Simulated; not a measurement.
# C2H4ClFOSi: single points with varied inputs

Aim: run C2H4ClFOSi under a spread of inputs, and see what each costs and gives.

Program: an electronic-structure code, Gaussian basis. Level of theory: the settings change from run to run. These are calculated values, not measurements.

## (1) The geometry

An earlier PBE0-D4 in a triple-zeta def2 set relaxation fixed the geometry.

SMILES `O=CC(F)[SiH2]Cl`, 10 atoms, charge 0, spin multiplicity 1.

Atoms are counted from 1 here; the program's logs count them from 0.

Bond lengths: O1–C2 1.200 Å, C2–C3 1.500 Å, C2–H7 1.111 Å, C3–F4 1.383 Å, C3–Si5 1.911 Å, C3–H8 1.097 Å, Si5–Cl6 2.045 Å, Si5–H9 1.477 Å, Si5–H10 1.479 Å. Angles: O1–C2–C3 123.1°, O1–C2–H7 122.7°, C3–C2–H7 114.2°, C2–C3–F4 109.9°, C2–C3–Si5 110.2°, C2–C3–H8 108.8°, F4–C3–Si5 110.3°, F4–C3–H8 108.9°, Si5–C3–H8 108.6°, C3–Si5–Cl6 107.9°, C3–Si5–H9 108.8°, C3–Si5–H10 109.1°, Cl6–Si5–H9 109.7°, Cl6–Si5–H10 109.0°, H9–Si5–H10 112.3°.

## (2) wB97X-V/def2-TZVP

This run has the search for lower states set to off.

in.yaml

```yaml
crystal:
  periodic: [false, false, false]
  atoms:
    - {symbol: O, position_ang: [0.938592, -1.612297, 1.284293]}
    - {symbol: C, position_ang: [1.028663, -1.195674, 0.162322]}
    - {symbol: C, position_ang: [-0.092572, -0.491871, -0.542630]}
    - {symbol: F, position_ang: [0.280850, -0.191332, -1.840395]}
    - {symbol: Si, position_ang: [-0.565718, 1.104066, 0.396722]}
    - {symbol: Cl, position_ang: [-2.062976, 2.027728, -0.645177]}
    - {symbol: H, position_ang: [1.961872, -1.276948, -0.434127]}
    - {symbol: H, position_ang: [-0.966077, -1.154876, -0.569075]}
    - {symbol: H, position_ang: [-1.049116, 0.738475, 1.743432]}
    - {symbol: H, position_ang: [0.609382, 2.001527, 0.447535]}
basis:
  gaussian: {orbitals: def2-TZVP}
hamiltonian: {xc: {name: wB97X-V}}
scf: {lower_state_search: off}
output: {forces: true}
```

Started as:

```console
$ dft run in.yaml --threads 4 --pin off --events-out ev --progress --plain --max-ram 10444MiB
```

Standard output, shortened:

```text
Functional definition: wB97X-V
  name "wB97X-V"
  cite "Mardirossian & Head-Gordon, Phys. Chem. Chem. Phys. 16, 9904 (2014) doi:10.1039/C3CP54374A"
  cite "Becke, J. Chem. Phys. 107, 8554 (1997) doi:10.1063/1.475007"
  cite "Vydrov & Van Voorhis, J. Chem. Phys. 133, 244103 (2010) doi:10.1063/1.3521275"
[...]
      + integral(e_c_pw_opposite_spin*poly(b97_u_opposite, cos0, cos1)) + vv10(b, c)
[...]
1358 factors; their error is unknown
307 factors; integrals over basis functions are off by at most 3.1e-5 eV
[...]
mean field -27302.26145271 eV, -1003.3396022497 hartree, gradient 9.5e-6 eV, S^2 0.000000; 0 other end points of the search recorded, 0 dependent functions left out
[...]
reference -27302.26145076 eV, -1003.3396021781 hartree; 32, 32 occupied and 190, 190 virtual orbitals, 1358 factors
Total energy: -27302.26145076 eV, -1003.3396021781 hartree
Atom 0 at     0.938592    -1.612297     1.284293 Å, force    -0.037701    -0.080169     0.256417 eV/Å
Atom 1 at     1.028663    -1.195674     0.162322 Å, force     0.222404    -0.012076    -0.229789 eV/Å
Atom 2 at    -0.092572    -0.491871    -0.542630 Å, force    -0.310747     0.089048     0.283639 eV/Å
Atom 3 at     0.280850    -0.191332    -1.840395 Å, force     0.108283     0.067088    -0.297104 eV/Å
Atom 4 at    -0.565718     1.104066     0.396722 Å, force     0.031307     0.016610     0.047179 eV/Å
Atom 5 at    -2.062976     2.027728    -0.645177 Å, force    -0.007594    -0.001759    -0.012414 eV/Å
Atom 6 at     1.961872    -1.276948    -0.434127 Å, force     0.019870    -0.021798     0.014296 eV/Å
Atom 7 at    -0.966077    -1.154876    -0.569075 Å, force    -0.010994    -0.043752    -0.019549 eV/Å
Atom 8 at    -1.049116     0.738475     1.743432 Å, force     0.013643     0.013296    -0.041344 eV/Å
Atom 9 at     0.609382     2.001527     0.447535 Å, force    -0.028470    -0.026488    -0.001332 eV/Å
Dipole moment:     0.033034     0.030477    -0.050350 e Å
Checks for a lower state left out: stability, starts, cluster_reference, orbital_swaps, neighbouring_geometries, increment
```

It took 6 s on 4 threads of AMD EPYC 7B13, shared host; peak memory 0.71 GiB.

Largest force 0.430 eV/Å, dipole 0.32 D.

## (3) B2GP-PLYP/6-31++G**

in.yaml: that of step 2 with these lines changed.

```diff
@@ -14,5 +14,3 @@
 basis:
-  gaussian: {orbitals: def2-TZVP}
-hamiltonian: {xc: {name: wB97X-V}}
-scf: {lower_state_search: off}
-output: {forces: true}
+  gaussian: {orbitals: "6-31++G**"}
+hamiltonian: {xc: {name: B2GP-PLYP}}
```

Launched as before.

Standard output, shortened:

```text
Functional definition: B2GP-PLYP
  name "B2GP-PLYP"
  cite "Karton, Tarnopolsky, Lamère, Schatz & Martin, J. Phys. Chem. A 112, 12868 (2008) doi:10.1021/jp801805p"
  cite "Becke, Phys. Rev. A 38, 3098 (1988) doi:10.1103/PhysRevA.38.3098"
  cite "Lee, Yang & Parr, Phys. Rev. B 37, 785 (1988) doi:10.1103/PhysRevB.37.785"
[...]
1266 factors; integrals over basis functions are off by at most 1.2e-3 eV
[...]
mean field -27276.00185863 eV, -1002.3745799664 hartree, gradient 5.8e-6 eV, S^2 0.000000; 0 other end points of the search recorded, 0 dependent functions left out
14 core orbitals not correlated: weight in the atoms' cores, before any rotation towards them, 1.000 or more for the frozen orbitals, at most 0.000 for the correlated occupied ones
reference -27276.00203034 eV, -1002.3745862767 hartree; 18, 18 occupied and 114, 114 virtual orbitals, 1266 factors
second order -26.58188948 eV of doubles, -0.00000000 eV of singles
Total energy: -27285.57151055 eV, -1002.7262581880 hartree
```

Wall time 3.2 s (4 threads of AMD EPYC 7B13, shared host); peak memory 0.38 GiB.

## (4) CAM-B3LYP/def2-mTZVP

Options: multiplicity 3, D4 dispersion, the search for lower states set to full.

in.yaml: that of step 3 with these lines changed.

```diff
@@ -14,3 +14,5 @@
 basis:
-  gaussian: {orbitals: "6-31++G**"}
-hamiltonian: {xc: {name: B2GP-PLYP}}
+  gaussian: {orbitals: def2-mTZVP}
+magnetization: {spin_polarized: true, initial_magnetization: 2}
+hamiltonian: {xc: {name: CAM-B3LYP}, dispersion: d4}
+scf: {lower_state_search: full}
```

Same command.

Standard output, shortened:

```text
Functional definition: CAM-B3LYP
  name "CAM-B3LYP"
  cite "Yanai, Tew & Handy, Chem. Phys. Lett. 393, 51 (2004) doi:10.1016/j.cplett.2004.06.011"
  cite "Iikura, Tsuneda, Yanai & Hirao, J. Chem. Phys. 115, 3540 (2001) doi:10.1063/1.1383587"
  cite "Becke, Phys. Rev. A 38, 3098 (1988) doi:10.1103/PhysRevA.38.3098"
  cite "Lee, Yang & Parr, Phys. Rev. B 37, 785 (1988) doi:10.1103/PhysRevB.37.785"
  cite "Vosko, Wilk & Nusair, Can. J. Phys. 58, 1200 (1980) doi:10.1139/p80-159"
[...]
  # Exact exchange under (alpha + beta erf(omega r))/r, Becke's under what is left of 1/r.
[...]
1221 factors; integrals over basis functions are off by at most 1.0e-3 eV
360 factors; integrals over basis functions are off by at most 1.7e-5 eV
[...]
mean field -27301.12865998 eV, -1003.2979728847 hartree, gradient 5.3e-5 eV, S^2 2.007238; 8 other end points of the search recorded, 0 dependent functions left out
reference -27301.12879425 eV, -1003.2979778189 hartree; 33, 31 occupied and 104, 106 virtual orbitals, 1221 factors
Total energy: -27301.33839559 eV, -1003.3056805262 hartree
```

Wall time 21 s (4 threads of AMD EPYC 7B13, shared host); peak memory 0.75 GiB.

⟨S²⟩ 2.007.

## (5) PBE-QIDH/6-31++G**

Options: coordinates scaled by 1.05, the search for lower states set to light.

in.yaml

```yaml
crystal:
  periodic: [false, false, false]
  atoms:
    - {symbol: O, position_ang: [0.985522, -1.692912, 1.348508]}
    - {symbol: C, position_ang: [1.080096, -1.255458, 0.170438]}
    - {symbol: C, position_ang: [-0.097200, -0.516464, -0.569761]}
    - {symbol: F, position_ang: [0.294893, -0.200898, -1.932415]}
    - {symbol: Si, position_ang: [-0.594004, 1.159270, 0.416559]}
    - {symbol: Cl, position_ang: [-2.166125, 2.129115, -0.677436]}
    - {symbol: H, position_ang: [2.059966, -1.340796, -0.455833]}
    - {symbol: H, position_ang: [-1.014380, -1.212620, -0.597529]}
    - {symbol: H, position_ang: [-1.101572, 0.775398, 1.830604]}
    - {symbol: H, position_ang: [0.639851, 2.101604, 0.469911]}
basis:
  gaussian: {orbitals: "6-31++G**"}
hamiltonian: {xc: {name: PBE-QIDH}}
scf: {lower_state_search: light}
output: {forces: true}
```

The command is unchanged.

Standard output, shortened:

```text
Functional definition: PBE-QIDH
  name "PBE-QIDH"
  cite "Brémond, Sancho-García, Pérez-Jiménez & Adamo, J. Chem. Phys. 141, 031101 (2014) doi:10.1063/1.4890314"
  cite "Perdew, Burke & Ernzerhof, Phys. Rev. Lett. 77, 3865 (1996) doi:10.1103/PhysRevLett.77.3865"
[...]
1269 factors; integrals over basis functions are off by at most 1.3e-3 eV
[...]
mean field -27270.97516747 eV, -1002.1898524735 hartree, gradient 3.3e-6 eV, S^2 0.000000; 0 other end points of the search recorded, 0 dependent functions left out
14 core orbitals not correlated: weight in the atoms' cores, before any rotation towards them, 1.000 or more for the frozen orbitals, at most 0.000 for the correlated occupied ones
reference -27270.97519593 eV, -1002.1898535197 hartree; 18, 18 occupied and 114, 114 virtual orbitals, 1269 factors
second order -26.54934834 eV of doubles, -0.00000000 eV of singles
[...]
Atom 0 at     0.985522    -1.692912     1.348508 Å, force     0.156018     1.566947    -3.987939 eV/Å
Atom 1 at     1.080096    -1.255458     0.170438 Å, force     0.045272    -0.593094     1.560373 eV/Å
Atom 2 at    -0.097200    -0.516464    -0.569761 Å, force    -0.122125    -0.354658     0.121809 eV/Å
Atom 3 at     0.294893    -0.200898    -1.932415 Å, force    -0.482828    -0.563432     2.169250 eV/Å
Atom 4 at    -0.594004     1.159270     0.416559 Å, force    -0.020404     0.094116    -0.235498 eV/Å
Atom 5 at    -2.166125     2.129115    -0.677436 Å, force     1.253298    -0.802979     0.877271 eV/Å
Atom 6 at     2.059966    -1.340796    -0.455833 Å, force    -1.584520     0.102377     1.073301 eV/Å
Atom 7 at    -1.014380    -1.212620    -0.597529 Å, force     1.499036     1.071153    -0.147054 eV/Å
Atom 8 at    -1.101572     0.775398     1.830604 Å, force     0.421878     0.332316    -1.348038 eV/Å
Atom 9 at     0.639851     2.101604     0.469911 Å, force    -1.165625    -0.852745    -0.083474 eV/Å
Dipole moment:     0.126748    -0.019293     0.076184 e Å
```

It took 7 s on 4 threads of AMD EPYC 7B13, shared host; peak memory 0.54 GiB.

Largest force 4.288 eV/Å, dipole 0.72 D.

## (6) revPBE0/STO-3G

Set apart from the defaults: D3(BJ) dispersion.

in.yaml

```yaml
crystal:
  periodic: [false, false, false]
  atoms:
    - {symbol: O, position_ang: [0.938592, -1.612297, 1.284293]}
    - {symbol: C, position_ang: [1.028663, -1.195674, 0.162322]}
    - {symbol: C, position_ang: [-0.092572, -0.491871, -0.542630]}
    - {symbol: F, position_ang: [0.280850, -0.191332, -1.840395]}
    - {symbol: Si, position_ang: [-0.565718, 1.104066, 0.396722]}
    - {symbol: Cl, position_ang: [-2.062976, 2.027728, -0.645177]}
    - {symbol: H, position_ang: [1.961872, -1.276948, -0.434127]}
    - {symbol: H, position_ang: [-0.966077, -1.154876, -0.569075]}
    - {symbol: H, position_ang: [-1.049116, 0.738475, 1.743432]}
    - {symbol: H, position_ang: [0.609382, 2.001527, 0.447535]}
basis:
  gaussian: {orbitals: STO-3G}
hamiltonian: {xc: {name: revPBE0}, dispersion: d3bj}
output: {forces: true}
```

The command is unchanged.

Standard output, shortened:

```text
Functional definition: revPBE0
  name "revPBE0"
  cite "Zhang & Yang, Phys. Rev. Lett. 80, 890 (1998) doi:10.1103/PhysRevLett.80.890"
  cite "Adamo & Barone, J. Chem. Phys. 110, 6158 (1999) doi:10.1063/1.478522"
  cite "Perdew, Burke & Ernzerhof, Phys. Rev. Lett. 77, 3865 (1996) doi:10.1103/PhysRevLett.77.3865"
[...]
541 factors; integrals over basis functions are off by at most 3.5e-5 eV
[...]
mean field -26977.99690141 eV, -991.4230997836 hartree, gradient 3.7e-5 eV, S^2 0.000000; 0 other end points of the search recorded, 0 dependent functions left out
[...]
reference -26977.99692069 eV, -991.4231004921 hartree; 32, 32 occupied and 10, 10 virtual orbitals, 541 factors
Total energy: -26978.52297908 eV, -991.4424327817 hartree
Atom 0 at     0.938592    -1.612297     1.284293 Å, force    -0.157534    -1.927680     4.784174 eV/Å
Atom 1 at     1.028663    -1.195674     0.162322 Å, force     1.315195     0.560106    -2.428614 eV/Å
Atom 2 at    -0.092572    -0.491871    -0.542630 Å, force    -1.197782     1.383939    -0.738776 eV/Å
Atom 3 at     0.280850    -0.191332    -1.840395 Å, force     0.393760     0.279978    -1.565858 eV/Å
Atom 4 at    -0.565718     1.104066     0.396722 Å, force     1.285311    -0.381925     1.530813 eV/Å
Atom 5 at    -2.062976     2.027728    -0.645177 Å, force    -0.950516     0.622890    -0.601466 eV/Å
Atom 6 at     1.961872    -1.276948    -0.434127 Å, force     0.475561     0.053002    -0.591471 eV/Å
Atom 7 at    -0.966077    -1.154876    -0.569075 Å, force    -0.680745    -0.482011     0.219210 eV/Å
Atom 8 at    -1.049116     0.738475     1.743432 Å, force     0.208742     0.311794    -0.628215 eV/Å
Atom 9 at     0.609382     2.001527     0.447535 Å, force    -0.691993    -0.420093     0.020202 eV/Å
Dipole moment:     0.285233    -0.119469     0.160871 e Å
```

It took 0.6 s on 4 threads of AMD EPYC 7B13, shared host.

Largest force 5.160 eV/Å, dipole 1.67 D.

[end of part 1 of 2]
